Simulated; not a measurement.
# BaTiO3 (P4mm): magnetic orders compared, part 2 of 2

Which of a few magnetic orders of BaTiO3 (P4mm) is lowest at one geometry?

DFT r²SCAN, scalar-relativistic, plane waves, PAW. The steps go on from the part before.

### Step 6. Relaxing the chosen order

The COD entry's cell or inner coordinates are ideal or old and differ from later refinements, so a difference from it is no clean test against experiment.

input.yaml

```yaml
crystal:
  lattice:
    - [3.9717832213, 0.0, 0.0]
    - [0.0, 3.9717832213, 0.0]
    - [0.0, 0.0, 4.1116803065]
  atoms:
    - { symbol: Ba, position: [0.0, 0.0, -0.0043403675] }
    - { symbol: Ti, position: [0.5, 0.5, 0.4776015694] }
    - { symbol: O, position: [0.5, 0.5, 0.0344724406] }
    - { symbol: O, position: [0.5, 0.0, 0.5176331788] }
    - { symbol: O, position: [0.0, 0.5, 0.5176331788] }
basis:
  ecutwfc: 500
  ecutrho_ratio: 4
kpoints:
  mp_grid: { grid: [6, 6, 6] }
hamiltonian:
  xc: r2scan
scf:
  occupations: { method: gaussian, width: 0.05 }
output:
  forces: true
  stress: true
  eigenvalues: true
relax:
  f_tol: 0.01
  max_steps: 30
  cell: { stress_tol: 0.05 }
```

The run is started by

```bash
$ dft run input.yaml --threads 4 --pin off --max-ram 10240MiB --backend cpu --events-out ev --progress --plain --runs-dir out
```

Output:

```text
Warning: RAYON_NUM_THREADS=4 ignored (pool sized by the plan → 4); use --threads N
Engine: dft, x86_64-unknown-linux-gnu
Pseudopotentials: kind: paw
Pseudopotential: Ba, paw, valence charge 10, recommended cutoff 500 eV (meta_gga), Ba.paw
Pseudopotential: Ti, paw, valence charge 12, recommended cutoff 500 eV (meta_gga), Ti.paw
Pseudopotential: O, paw, valence charge 6, recommended cutoff 500 eV (meta_gga), O.paw
Functional definition: r2SCAN
  parameter k0 = 0.174
  parameter k1 = 0.065
  parameter a1 = 4.9479
  exchange = r2scan_x(k0 = k0, k1 = k1, a1 = a1)
  correlation = r2scan_c
Crystal: 5 atoms, lattice volume = 64.862 Å³
Basis set: ecut = 500 eV, 1655 PW (Γ), exchange–correlation on 120×120×120 points (64 copies of the dense FFT grid, shifted against one another)
Bands: 25, of which v1, the nominal top of the filled ones, is band 20 counted from 1 (19 counted from 0)
Symmetry: 8 space group operations
Space group: P4mm (ITA 99), of the structure as read, at distance tolerance 4.0e-5 Å
k-points: 40 of 216 (time reversal used)
Non-local potential: Ba, projectors of the file, l = 0: 3, l = 1: 2, l = 2: 2, l = 3: 2
Non-local potential: Ti, projectors of the file, l = 0: 3, l = 1: 2, l = 2: 3, l = 3: 1
Non-local potential: O, projectors of the file, l = 0: 2, l = 1: 2, l = 2: 1
PAW form: soft (Blöchl's): semilocal exchange-correlation on the pseudo side does not see the compensation charge
PAW frozen core: Ba, regenerated for the run's functional (the file was generated under x = pbe(κ = 0.804, μ = 0.2195149727645171), c = pbe(β = 0.06672455060314922))
PAW frozen core: Ti, regenerated for the run's functional (the file was generated under x = pbe(κ = 0.804, μ = 0.2195149727645171), c = pbe(β = 0.06672455060314922))
PAW frozen core: O, regenerated for the run's functional (the file was generated under x = pbe(κ = 0.804, μ = 0.2195149727645171), c = pbe(β = 0.06672455060314922))
PAW one-centre angular grid: Ba, 302 points (default); XC on 160 Gauss nodes
PAW one-centre angular grid: Ti, 590 points (default); XC on 160 Gauss nodes
PAW one-centre angular grid: O, 302 points (default); XC on 160 Gauss nodes
Initial density: superposition of atomic densities (neutral atoms: chi_scale 0, normalization atom), corrected by the library's trained network
Initial wavefunctions: pseudopotential atomic-orbital guess
Functional: x = r2scan, c = r2scan; τ floored in thin density (d = 2e-4 eV/Å³)
SCF iter   1: F=—  HF=-10183.729574 eV  |F-HF|=—  |Δ(HF+E_count)|=         —  Δρ=2.10e-2  dr2=3.59e-1  dr2_τ=2.44e-1  ethr=1.77e-3  ⟨swp⟩=6.0  Hψ=5025  notcnv=0
preconditioner: auto → Resta (q_TF=auto, 2.517 Å⁻¹)  ε∞=4.9  [insulator: Δε(μ)=2.729 eV  Ē_g=13.126 eV  σ=0.050 eV  W_gap=1.00  n_scr=18 (ndim 8)  ℏωp=26.1 eV  f_vac=0.000  D(μ)=0.00/eV (n_scr^D=0)  ε∞_Penn≈4.9]
SCF iter   2: F=—  HF=-10183.834624 eV  |F-HF|=—  |Δ(HF+E_count)|=   1.05e-1  Δρ=1.09e-2  dr2=4.74e-2  dr2_τ=1.96e-2  ethr=8.98e-4  ⟨swp⟩=3.5  Hψ=2200  notcnv=0  defer=40
SCF iter   3: F=—  HF=-10183.828251 eV  |F-HF|=—  |Δ(HF+E_count)|=   6.37e-3  Δρ=3.57e-3  dr2=5.54e-3  dr2_τ=4.24e-4  ethr=1.19e-4  ⟨swp⟩=2.0  Hψ=1480  notcnv=0  defer=40
SCF iter   4: F=—  HF=-10183.827526 eV  |F-HF|=—  |Δ(HF+E_count)|=   7.25e-4  Δρ=1.48e-3  dr2=9.83e-4  dr2_τ=1.62e-4  ethr=1.38e-5  ⟨swp⟩=2.0  Hψ=1752  notcnv=0  defer=40
SCF iter   5: F=—  HF=-10183.827391 eV  |F-HF|=—  |Δ(HF+E_count)|=   1.35e-4  Δρ=3.53e-4  dr2=6.08e-5  dr2_τ=6.37e-6  ethr=2.46e-6  ⟨swp⟩=2.1  Hψ=1397  notcnv=0  defer=40
SCF iter   6: F=—  HF=-10183.827389 eV  |F-HF|=—  |Δ(HF+E_count)|=   1.56e-6  Δρ=1.63e-4  dr2=1.47e-5  dr2_τ=2.37e-6  ethr=1.52e-7  ⟨swp⟩=2.0  Hψ=1566  notcnv=0  defer=40
SCF iter   7: F=—  HF=-10183.827388 eV  |F-HF|=—  |Δ(HF+E_count)|=   1.31e-6  Δρ=5.22e-5  dr2=1.93e-6  dr2_τ=1.02e-7  ethr=3.68e-8  ⟨swp⟩=2.0  Hψ=1375  notcnv=0  defer=40
SCF iter   8: F=—  HF=-10183.827388 eV  |F-HF|=—  |Δ(HF+E_count)|=   3.05e-8  Δρ=1.80e-5  dr2=2.42e-7  dr2_τ=1.48e-8  ethr=4.82e-9  ⟨swp⟩=2.2  Hψ=1528  notcnv=0  defer=40
SCF iter   9: F=-10183.827388 eV  HF=-10183.827388 eV  |F-HF|=1.27e-8  |Δ(HF+E_count)|=   3.19e-8  Δρ=4.62e-6  dr2=1.51e-8  dr2_τ=2.64e-10  ethr=2.50e-10  ⟨swp⟩=9.3  Hψ=4353  notcnv=0
SCF 1 converged in 9 iterations: F = -10183.827388 eV  dr2 = 1.51e-8
relax step   1: F+E_penalty+E_count = -10183.82738763 eV  Δ(F+E_penalty+E_count) = +0.000e0 eV  max|allowed force component| = 3.862e-3 eV/Å  Δτ_max = 0.0000 Å  P = +0.056 GPa  Ω = 64.862 Å³  (9 SCF iters, dr2 threshold 1.00e-7 eV, accepted)
[... 10 lines left out ...]
relax step   2: F+E_penalty+E_count = -10183.82738073 eV  Δ(F+E_penalty+E_count) = +6.896e-6 eV  max|allowed force component| = 7.018e-3 eV/Å  Δτ_max = 0.0002 Å  P = -0.011 GPa  Ω = 64.890 Å³  energy of the carried Pulay correction = -1.149e-5 eV  (4 SCF iters, dr2 threshold 1.06e-8 eV, accepted)
[... 9 lines left out ...]
relax step   3: F+E_penalty+E_count = -10183.82739618 eV  Δ(F+E_penalty+E_count) = -1.545e-5 eV  max|allowed force component| = 7.047e-3 eV/Å  Δτ_max = 0.0000 Å  P = -0.011 GPa  Ω = 64.890 Å³  stress off target by 2.11e-2 GPa  SCF on the basis re-selected at this cell (its energy is not comparable with the rows above)  (5 SCF iters)
basis re-selected at this cell: Δ(F+E_penalty+E_count) = -1.545e-5 eV, ΔP = -0.000 GPa vs the last step (what re-selecting the basis moved, of the pressure what is left beyond the Pulay correction that the steps carried, after the strain that the cell walked since its last selection, with what the two solves' SCF thresholds leave and, on support functions, any second-order correction that the steps lacked; it is no measure of the basis error at this ecutwfc). This SCF's stress stands 2.11e-2 GPa from its target on what of the cell is left free (relax.cell.stress_tol is 5.00e-2 GPa) and its largest allowed force component is 7.05e-3 eV/Å (relax.f_tol is 1.00e-2 eV/Å): within both
SCF converged after 5 iterations
Free energy (F): -10183.827396 eV
Harris-Foulkes:  -10183.827396 eV  (|F-HF|=3.64e-12)
Internal energy: -10183.827396 eV  (E = F + TS)
E sigma→0 (E₀):  -10183.827396 eV
Fermi energy:    11.104548 eV
--- Per-component energies (eV) ---
  E_band       = -179.952079
  E_kinetic    = 974.103535
  E_local      = -2130.909063  (includes V_loc(G=0)·N_el)
  E_nonlocal   = 199.708344
  E_hartree    = 832.923693
  E_xc         = -475.299634
  E_vxc        = -604.302957  (∫ρ·V_xc dr)
  E_paw        = -6785.197840  (= ΣΔE_a)
  E_vpaw       = -321.234843  (= ΣTr[D̂ρ^β])
  E_aug_tail   = 0.003136  (compensation charges beyond the density's cutoff)
  E_vtau       = 36.832331  (kinetic-family band-sum trace: ∫τ·v_τ [+ j·A + Jᵃ·Aᵃ] dr)
  E_ewald      = -2798.880703
  E_core_change = -0.278864  (= ΣΔE_core)
  E_smearing   = -0.000000  (= −TS)
  E_closure    = 0.000000  (closes the sum)
  Σ components = -10183.827396   (vs F -10183.827396, Δ=0.00e0)
--- Forces (eV/Å), atoms counted from 1 ---
  atom   1  Ba     0.00000000     0.00000000     0.00003024
  atom   2  Ti    -0.00000000     0.00000000    -0.00709234
  atom   3  O     -0.00000000     0.00000000     0.00394219
  atom   4  O      0.00000000     0.00000000     0.00144614
  atom   5  O     -0.00000000     0.00000000     0.00144614
  max |Σ_I F_I| component: 2.28e-4 eV/Å
--- Stress (GPa, compression-positive) ---
       -0.005917       0.000000      -0.000000
        0.000000      -0.005917       0.000000
       -0.000000       0.000000      -0.021146
  P = ⅓ Tr σ = -0.0110 GPa (-0.110 kbar)
--- Band table (eV; the first three rows and the last of 40) ---
  k-point 0: bands = ["-48.7963", "-24.0566", "-23.9369", "-23.9369", "-15.5509", "-7.9676", "-7.4073", "-7.2819", "-0.3566", "-0.2998", "-0.2998", "7.4537", "7.5520", "7.5520", "8.3739", "8.3739", "8.6565", "9.2993", "9.5184", "9.5184", "12.2187", "12.6990", "12.6990", "14.4360", "14.6200"]
  k-point 1: bands = ["-48.7961", "-24.0669", "-23.9365", "-23.9365", "-15.5250", "-7.9816", "-7.3970", "-7.2759", "-0.2677", "-0.2677", "-0.2420", "7.0260", "7.4721", "7.4721", "8.1961", "8.1961", "8.4759", "8.8895", "9.4560", "9.4560", "12.2445", "13.0129", "13.0129", "14.4330", "15.1888"]
  k-point 2: bands = ["-48.7958", "-24.0876", "-23.9358", "-23.9358", "-15.4721", "-8.0831", "-7.2903", "-7.2642", "-0.2016", "-0.2016", "-0.0133", "6.2257", "7.2608", "7.2608", "7.9558", "7.9558", "8.1547", "8.2589", "9.3275", "9.3275", "12.2972", "13.6069", "13.6069", "14.4314", "16.0842"]
  k-point 39: bands = ["-48.7936", "-24.0913", "-23.9932", "-23.9932", "-15.2800", "-7.2927", "-7.0366", "-7.0366", "-1.0595", "-1.0595", "-0.8985", "5.4181", "6.0240", "6.0641", "7.3729", "7.4487", "7.4487", "9.6458", "9.6458", "9.9904", "14.4970", "14.4970", "14.5744", "16.9036", "17.2763"]
--- Relaxed structure (2 steps of the walk, 2 accepted, 1 SCFs on fresh bases) ---
  F+E_penalty+E_count = -10183.82739618 eV   max|allowed force component| = 7.047e-3 eV/Å   (the final SCF, on the basis selected at the relaxed cell)
  cell:  # Å, volume = 64.8900 Å³
    - [3.972318052393316, 0.0, -3.0461353783095704e-33]
    - [0.0, 3.972318052393316, 0.0]
    - [-3.15342861079637e-33, 0.0, 4.112345920219555]
  atoms:
    - { symbol: Ba, position: [1.794141421419367e-34, 0.0, -0.004350682326271185] }
    - { symbol: Ti, position: [0.5, 0.5, 0.4775951345040191] }
    - { symbol: O, position: [0.5, 0.5, 0.03453075236989846] }
    - { symbol: O, position: [0.5, 0.0, 0.517612397776177] }
    - { symbol: O, position: [5.818837042441193e-35, 0.5, 0.517612397776177] }
```

Run time: 8.1 s. Hardware: 4 threads of Intel Xeon Platinum 8488C (Sapphire Rapids), shared host; peak memory 0.57 GiB.

The steps of the relaxation:

```tsv
step	energy from step 1 (meV/atom)	largest force component (eV/Å)	pressure (GPa)	volume (Å³/atom)
1	0.0	0.004	0.06	12.972
2	0.0	0.007	-0.01	12.978
3	0.0	0.007	-0.01	12.978
```

Step 1 is the start. Step 3 repeats the geometry before it on a plane-wave basis chosen anew for the final cell, which leaves the energy as it was.

Read off: volume 12.978 Å³/atom, pressure -0.01 GPa, gap on the mesh 2.23 eV.

### Step 7. What came out

The summary covers parts 1 to 2.

```
                  quantity                       value
              orders tried                           4
                    lowest        no spin polarisation
      largest moment there                     0.00 μB
volume in the chosen order  12.98 Å³/atom at -0.01 GPa
```

In words: Of the orders that kept their pattern, the lowest is: no spin polarisation. Where the order wasn't kept, moments died or turned during the run, so that row belongs to another state than the one started. Only these orders were tried, at zero temperature; the one found in experiment may not be among them. A run loses the moments it was seeded with; other starts can end magnetic.
